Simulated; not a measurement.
# CH5FMoN2: Born-Oppenheimer dynamics

What does CH5FMoN2 do in its first 100 fs at constant energy, with the temperature set to 700 K?

Program: an electronic-structure code, Gaussian basis. Level of theory: BLYP/def2-SVP. These are calculated values, not measurements.

1 further run of the same task is left out (for a known fault of the program).

## 1. The geometry

An earlier PBE0-D4 in a triple-zeta def2 set relaxation fixed the geometry. Mo takes the def2 core potential; no spin-orbit term is included.

SMILES `[CH3][Mo](=[NH])(=[NH])[F]`, 10 atoms, charge 0, spin multiplicity 1.

Atoms are counted from 1 here; the program's logs count them from 0.

Bond lengths: C1–Mo2 2.103 Å, C1–H6 1.094 Å, C1–H7 1.090 Å, C1–H8 1.094 Å, Mo2–N3 1.720 Å, Mo2–N4 1.720 Å, Mo2–F5 1.868 Å, N3–H9 1.011 Å, N4–H10 1.011 Å. Angles: Mo2–C1–H6 108.0°, Mo2–C1–H7 112.6°, Mo2–C1–H8 108.0°, H6–C1–H7 109.0°, H6–C1–H8 110.2°, H7–C1–H8 109.0°, C1–Mo2–N3 103.3°, C1–Mo2–N4 103.3°, C1–Mo2–F5 112.4°, N3–Mo2–N4 110.4°, N3–Mo2–F5 113.3°, N4–Mo2–F5 113.3°, Mo2–N3–H9 153.4°, Mo2–N4–H10 153.4°.

## 2. The run

Contents of in.yaml:

```yaml
crystal:
  periodic: [false, false, false]
  atoms:
    - {symbol: C, position_ang: [-1.361051, -0.404679, -0.473748]}
    - {symbol: Mo, position_ang: [0.321392, 0.522668, 0.381660]}
    - {symbol: N, position_ang: [0.968293, -0.698588, 1.405119]}
    - {symbol: N, position_ang: [1.356302, 0.785059, -0.966521]}
    - {symbol: F, position_ang: [-0.118435, 2.093271, 1.292158]}
    - {symbol: H, position_ang: [-2.062347, -0.641475, 0.331885]}
    - {symbol: H, position_ang: [-1.108909, -1.321344, -1.006205]}
    - {symbol: H, position_ang: [-1.815888, 0.301471, -1.174764]}
    - {symbol: H, position_ang: [1.690920, -1.341064, 1.701093]}
    - {symbol: H, position_ang: [2.212720, 0.653483, -1.487876]}
basis:
  gaussian: {orbitals: def2-SVP}
hamiltonian: {xc: {name: BLYP}}
md: {timestep: 2 fs, n_steps: 50, ensemble: nve, temperature: 700, initial_velocities: maxwell_boltzmann, seed: 994}
```

Started as:

```console
$ dft run in.yaml --threads 4 --pin off --events-out ev --progress --plain --max-ram 10444MiB
```

What it wrote:

```text
Functional definition: BLYP
  name "BLYP"
  cite "Becke, Phys. Rev. A 38, 3098 (1988) doi:10.1103/PhysRevA.38.3098"
  cite "Lee, Yang & Parr, Phys. Rev. B 37, 785 (1988) doi:10.1103/PhysRevB.37.785"
  parameter beta = 0.0042
  parameter a = 0.04918
  parameter b = 0.132
  parameter c = 0.2533
  parameter d = 0.349
  exchange = b88_x(beta = beta)
  correlation = lyp_c(a = a, b = b, c = c, d = d)
1243 factors; their error is unknown
mean field evaluation 1: about -8637.4320 eV, gradient 1.2e2 eV
mean field evaluation 2: about -8407.8807 eV, gradient 2.9e2 eV
mean field evaluation 4: about -8664.9718 eV, gradient 2.6e1 eV
mean field evaluation 8: about -8666.2708 eV, gradient 1.2e0 eV
mean field evaluation 16: about -8666.2195 eV, gradient 2.5e-2 eV
mean field -8666.21947835 eV, -318.4776916547 hartree, gradient 8.2e-6 eV, S^2 0.000000; 0 other end points of the search recorded, 0 dependent functions left out
the calculation of the forces begins
reference -8666.21990817 eV, -318.4777074505 hartree; 24, 24 occupied and 88, 88 virtual orbitals, 1243 factors
md step     0: t =     0.00 fs  T =   700.0 K  F+E_penalty+E_count = -8666.21947835 eV  E_kin = 0.723856 eV  conserved = -8665.49562235 eV  (34 SCF iters)
these checks for a lower state are left out or cut short: starts, cluster_reference, orbital_swaps, neighbouring_geometries, increment
1243 factors; their error is unknown
mean field -8665.95145628 eV, -318.4678420256 hartree, gradient 8.9e-6 eV, S^2 0.000000; 0 other end points of the search recorded, 0 dependent functions left out
the calculation of the forces begins
reference -8665.95188629 eV, -318.4678578280 hartree; 24, 24 occupied and 88, 88 virtual orbitals, 1243 factors
md step     1: t =     2.00 fs  T =   575.8 K  F+E_penalty+E_count = -8665.95145628 eV  E_kin = 0.595465 eV  conserved = -8665.35599178 eV  (35 SCF iters)
these checks for a lower state are left out or cut short: starts, cluster_reference, orbital_swaps, neighbouring_geometries, increment
1243 factors; their error is unknown
mean field evaluation 32: about -8665.9819 eV, gradient 8.2e0 eV
mean field -8666.06546291 eV, -318.4720316918 hartree, gradient 1.2e-5 eV, S^2 0.000000; 0 other end points of the search recorded, 0 dependent functions left out
the calculation of the forces begins
reference -8666.06589312 eV, -318.4720475017 hartree; 24, 24 occupied and 88, 88 virtual orbitals, 1243 factors
md step     2: t =     4.00 fs  T =   626.0 K  F+E_penalty+E_count = -8666.06546291 eV  E_kin = 0.647369 eV  conserved = -8665.41809345 eV  (36 SCF iters)
[... from here on, the SCF cycles and remarks between the steps are left out ...]
md step     3: t =     6.00 fs  T =   496.9 K  F+E_penalty+E_count = -8665.90656007 eV  E_kin = 0.513832 eV  conserved = -8665.39272796 eV  (35 SCF iters)
md step     4: t =     8.00 fs  T =   545.5 K  F+E_penalty+E_count = -8665.96600342 eV  E_kin = 0.564086 eV  conserved = -8665.40191768 eV  (35 SCF iters)
md step     5: t =    10.00 fs  T =   497.2 K  F+E_penalty+E_count = -8665.89367558 eV  E_kin = 0.514108 eV  conserved = -8665.37956721 eV  (36 SCF iters)
md step     6: t =    12.00 fs  T =   453.9 K  F+E_penalty+E_count = -8665.89813947 eV  E_kin = 0.469392 eV  conserved = -8665.42874765 eV  (34 SCF iters)
md step     7: t =    14.00 fs  T =   425.4 K  F+E_penalty+E_count = -8665.86574272 eV  E_kin = 0.439905 eV  conserved = -8665.42583745 eV  (36 SCF iters)
md step     8: t =    16.00 fs  T =   338.4 K  F+E_penalty+E_count = -8665.73508707 eV  E_kin = 0.349914 eV  conserved = -8665.38517291 eV  (36 SCF iters)
md step     9: t =    18.00 fs  T =   392.0 K  F+E_penalty+E_count = -8665.87514262 eV  E_kin = 0.405393 eV  conserved = -8665.46974995 eV  (35 SCF iters)
md step    10: t =    20.00 fs  T =   354.6 K  F+E_penalty+E_count = -8665.75429813 eV  E_kin = 0.366686 eV  conserved = -8665.38761241 eV  (36 SCF iters)
md step    11: t =    22.00 fs  T =   439.0 K  F+E_penalty+E_count = -8665.86227734 eV  E_kin = 0.453920 eV  conserved = -8665.40835732 eV  (34 SCF iters)
md step    12: t =    24.00 fs  T =   376.3 K  F+E_penalty+E_count = -8665.79981439 eV  E_kin = 0.389077 eV  conserved = -8665.41073748 eV  (36 SCF iters)
md step    13: t =    26.00 fs  T =   399.4 K  F+E_penalty+E_count = -8665.81837035 eV  E_kin = 0.413051 eV  conserved = -8665.40531975 eV  (36 SCF iters)
md step    14: t =    28.00 fs  T =   309.5 K  F+E_penalty+E_count = -8665.68707743 eV  E_kin = 0.320005 eV  conserved = -8665.36707243 eV  (36 SCF iters)
md step    15: t =    30.00 fs  T =   337.1 K  F+E_penalty+E_count = -8665.78809913 eV  E_kin = 0.348594 eV  conserved = -8665.43950483 eV  (35 SCF iters)
md step    16: t =    32.00 fs  T =   330.7 K  F+E_penalty+E_count = -8665.75823283 eV  E_kin = 0.341961 eV  conserved = -8665.41627146 eV  (36 SCF iters)
md step    17: t =    34.00 fs  T =   360.2 K  F+E_penalty+E_count = -8665.76097322 eV  E_kin = 0.372430 eV  conserved = -8665.38854305 eV  (36 SCF iters)
md step    18: t =    36.00 fs  T =   467.6 K  F+E_penalty+E_count = -8665.96147241 eV  E_kin = 0.483559 eV  conserved = -8665.47791356 eV  (36 SCF iters)
md step    19: t =    38.00 fs  T =   364.2 K  F+E_penalty+E_count = -8665.76272338 eV  E_kin = 0.376655 eV  conserved = -8665.38606863 eV  (37 SCF iters)
md step    20: t =    40.00 fs  T =   468.7 K  F+E_penalty+E_count = -8665.90583743 eV  E_kin = 0.484653 eV  conserved = -8665.42118480 eV  (36 SCF iters)
md step    21: t =    42.00 fs  T =   339.9 K  F+E_penalty+E_count = -8665.74445258 eV  E_kin = 0.351462 eV  conserved = -8665.39299035 eV  (36 SCF iters)
md step    22: t =    44.00 fs  T =   418.3 K  F+E_penalty+E_count = -8665.86541685 eV  E_kin = 0.432529 eV  conserved = -8665.43288749 eV  (36 SCF iters)
md step    23: t =    46.00 fs  T =   360.0 K  F+E_penalty+E_count = -8665.72951279 eV  E_kin = 0.372305 eV  conserved = -8665.35720758 eV  (36 SCF iters)
md step    24: t =    48.00 fs  T =   358.7 K  F+E_penalty+E_count = -8665.78999719 eV  E_kin = 0.370920 eV  conserved = -8665.41907738 eV  (36 SCF iters)
md step    25: t =    50.00 fs  T =   374.0 K  F+E_penalty+E_count = -8665.80020317 eV  E_kin = 0.386793 eV  conserved = -8665.41341005 eV  (36 SCF iters)
md step    26: t =    52.00 fs  T =   381.2 K  F+E_penalty+E_count = -8665.78095987 eV  E_kin = 0.394168 eV  conserved = -8665.38679192 eV  (36 SCF iters)
md step    27: t =    54.00 fs  T =   419.2 K  F+E_penalty+E_count = -8665.86748634 eV  E_kin = 0.433470 eV  conserved = -8665.43401658 eV  (36 SCF iters)
md step    28: t =    56.00 fs  T =   454.8 K  F+E_penalty+E_count = -8665.89121028 eV  E_kin = 0.470326 eV  conserved = -8665.42088395 eV  (36 SCF iters)
md step    29: t =    58.00 fs  T =   506.0 K  F+E_penalty+E_count = -8665.93050979 eV  E_kin = 0.523281 eV  conserved = -8665.40722920 eV  (35 SCF iters)
md step    30: t =    60.00 fs  T =   460.8 K  F+E_penalty+E_count = -8665.87140045 eV  E_kin = 0.476483 eV  conserved = -8665.39491767 eV  (36 SCF iters)
md step    31: t =    62.00 fs  T =   570.1 K  F+E_penalty+E_count = -8666.05127177 eV  E_kin = 0.589570 eV  conserved = -8665.46170183 eV  (36 SCF iters)
md step    32: t =    64.00 fs  T =   415.0 K  F+E_penalty+E_count = -8665.75687066 eV  E_kin = 0.429120 eV  conserved = -8665.32775063 eV  (36 SCF iters)
md step    33: t =    66.00 fs  T =   525.7 K  F+E_penalty+E_count = -8665.98332696 eV  E_kin = 0.543600 eV  conserved = -8665.43972704 eV  (35 SCF iters)
md step    34: t =    68.00 fs  T =   481.4 K  F+E_penalty+E_count = -8665.90821469 eV  E_kin = 0.497826 eV  conserved = -8665.41038910 eV  (36 SCF iters)
md step    35: t =    70.00 fs  T =   529.0 K  F+E_penalty+E_count = -8665.91585650 eV  E_kin = 0.546984 eV  conserved = -8665.36887269 eV  (34 SCF iters)
md step    36: t =    72.00 fs  T =   659.0 K  F+E_penalty+E_count = -8666.12381956 eV  E_kin = 0.681489 eV  conserved = -8665.44233040 eV  (36 SCF iters)
md step    37: t =    74.00 fs  T =   564.4 K  F+E_penalty+E_count = -8665.98558563 eV  E_kin = 0.583660 eV  conserved = -8665.40192600 eV  (36 SCF iters)
md step    38: t =    76.00 fs  T =   614.0 K  F+E_penalty+E_count = -8666.06131552 eV  E_kin = 0.634976 eV  conserved = -8665.42633903 eV  (36 SCF iters)
md step    39: t =    78.00 fs  T =   472.7 K  F+E_penalty+E_count = -8665.86747838 eV  E_kin = 0.488780 eV  conserved = -8665.37869824 eV  (34 SCF iters)
md step    40: t =    80.00 fs  T =   509.3 K  F+E_penalty+E_count = -8665.98146848 eV  E_kin = 0.526701 eV  conserved = -8665.45476727 eV  (35 SCF iters)
md step    41: t =    82.00 fs  T =   442.8 K  F+E_penalty+E_count = -8665.81556731 eV  E_kin = 0.457876 eV  conserved = -8665.35769171 eV  (35 SCF iters)
md step    42: t =    84.00 fs  T =   513.6 K  F+E_penalty+E_count = -8665.96493705 eV  E_kin = 0.531099 eV  conserved = -8665.43383835 eV  (35 SCF iters)
md step    43: t =    86.00 fs  T =   444.5 K  F+E_penalty+E_count = -8665.86919806 eV  E_kin = 0.459657 eV  conserved = -8665.40954079 eV  (36 SCF iters)
md step    44: t =    88.00 fs  T =   487.1 K  F+E_penalty+E_count = -8665.89375337 eV  E_kin = 0.503716 eV  conserved = -8665.39003698 eV  (35 SCF iters)
md step    45: t =    90.00 fs  T =   469.7 K  F+E_penalty+E_count = -8665.90959079 eV  E_kin = 0.485709 eV  conserved = -8665.42388138 eV  (36 SCF iters)
md step    46: t =    92.00 fs  T =   419.3 K  F+E_penalty+E_count = -8665.82735254 eV  E_kin = 0.433549 eV  conserved = -8665.39380399 eV  (36 SCF iters)
md step    47: t =    94.00 fs  T =   543.0 K  F+E_penalty+E_count = -8665.99116498 eV  E_kin = 0.561462 eV  conserved = -8665.42970274 eV  (36 SCF iters)
md step    48: t =    96.00 fs  T =   381.2 K  F+E_penalty+E_count = -8665.74259683 eV  E_kin = 0.394228 eV  conserved = -8665.34836886 eV  (36 SCF iters)
md step    49: t =    98.00 fs  T =   504.3 K  F+E_penalty+E_count = -8665.99427974 eV  E_kin = 0.521511 eV  conserved = -8665.47276837 eV  (35 SCF iters)
these checks for a lower state are left out or cut short: starts, cluster_reference, orbital_swaps, neighbouring_geometries, increment
1243 factors; their error is unknown
mean field -8665.67317097 eV, -318.4576152289 hartree, gradient 2.0e-5 eV, S^2 0.000000; 0 other end points of the search recorded, 0 dependent functions left out
the calculation of the forces begins
reference -8665.67359993 eV, -318.4576309928 hartree; 24, 24 occupied and 88, 88 virtual orbitals, 1243 factors
1243 factors; their error is unknown
mean field evaluation 448: about -8665.6732 eV, gradient 4.6e-4 eV
mean field -8665.67317097 eV, -318.4576152289 hartree, gradient 3.9e-5 eV, S^2 0.000000; 1 other end points of the search recorded, 0 dependent functions left out
the calculation of the forces begins
reference -8665.67359993 eV, -318.4576309927 hartree; 24, 24 occupied and 88, 88 virtual orbitals, 1243 factors
md step    50: t =   100.00 fs  T =   323.2 K  F+E_penalty+E_count = -8665.67317097 eV  E_kin = 0.334235 eV  conserved = -8665.33893610 eV  (36 SCF iters)
Total energy: -8665.67359993 eV, -318.4576309927 hartree
Atom 0 at    -1.529400    -0.409833    -0.409278 Å, force     0.014188     0.467503     0.587706 eV/Å
Atom 1 at     0.334717     0.504251     0.353129 Å, force    -2.192298     1.950221    -2.532791 eV/Å
Atom 2 at     0.993995    -0.664642     1.362354 Å, force     3.130473    -3.416041     3.173631 eV/Å
Atom 3 at     1.436967     0.960767    -0.934000 Å, force    -4.278098    -0.996725     1.638807 eV/Å
Atom 4 at    -0.136800     1.996860     1.363635 Å, force    -0.177617     0.570675     0.385119 eV/Å
Atom 5 at    -1.795916    -0.221740    -1.470974 Å, force     0.007905     0.458663     0.188316 eV/Å
Atom 6 at    -2.284989     0.078279     0.337640 Å, force     0.792517    -0.773712    -1.039400 eV/Å
Atom 7 at    -1.513217    -1.512885    -0.324113 Å, force    -0.110028     0.008249     0.396838 eV/Å
Atom 8 at     1.832748    -1.169371     1.836617 Å, force    -1.533176     0.798429    -0.949577 eV/Å
Atom 9 at     2.283562     1.195126    -1.272273 Å, force     4.346134     0.932737    -1.848648 eV/Å
Dipole moment:     0.299376    -0.273057    -0.033358 e Å
```

Wall time 67 s (4 threads of Arm Neoverse V1, shared host).

## 3. Frames and traces

One row in 4; energies are counted from the first frame:

```csv
time (fs),T (K),potential (meV),conserved (meV),C1–Mo2 (Å)
0.0,700,0.0,0.00,2.103
8.0,545,253.5,93.70,2.198
16.0,338,484.4,110.45,2.265
24.0,376,419.7,84.89,2.286
32.0,331,461.2,79.35,2.253
40.0,469,313.6,74.44,2.168
48.0,359,429.5,76.54,2.081
56.0,455,328.3,74.74,2.049
64.0,415,462.6,167.87,2.082
72.0,659,95.7,53.29,2.145
80.0,509,238.0,40.86,2.206
88.0,487,325.7,105.59,2.246
96.0,381,476.9,147.25,2.238
```

Positions (Å) and forces (eV/Å) at 100.0 fs:

```xyz
10

C    -1.529   -0.410   -0.409    0.014    0.468    0.588
Mo    0.335    0.504    0.353   -2.192    1.950   -2.533
N     0.994   -0.665    1.362    3.130   -3.416    3.174
N     1.437    0.961   -0.934   -4.278   -0.997    1.639
F    -0.137    1.997    1.364   -0.178    0.571    0.385
H    -1.796   -0.222   -1.471    0.008    0.459    0.188
H    -2.285    0.078    0.338    0.793   -0.774   -1.039
H    -1.513   -1.513   -0.324   -0.110    0.008    0.397
H     1.833   -1.169    1.837   -1.533    0.798   -0.950
H     2.284    1.195   -1.272    4.346    0.933   -1.849
```

## 4. What came out

| quantity | value |
| --- | --- |
| length | 50 steps of 2.0 fs |
| temperature, first and last frame | 700, 323 K |
| temperature, second half | mean 479 K, from 323 to 659 K |
| swing of the potential | 546 meV |
| largest change of the conserved energy | 167.87 meV |
| range of C1–Mo2 | 2.049 to 2.289 Å |

In words: The temperature starts at 700 K and ranges from 309 to 700 K; in so small a system it swings widely. The conserved energy moves by 167.87 meV, 30.7 % of the potential's swing: the step is long for the fastest motion. C1–Mo2 swings most, by 0.24 Å; no bond breaks. A run of 100 fs gives no averages.
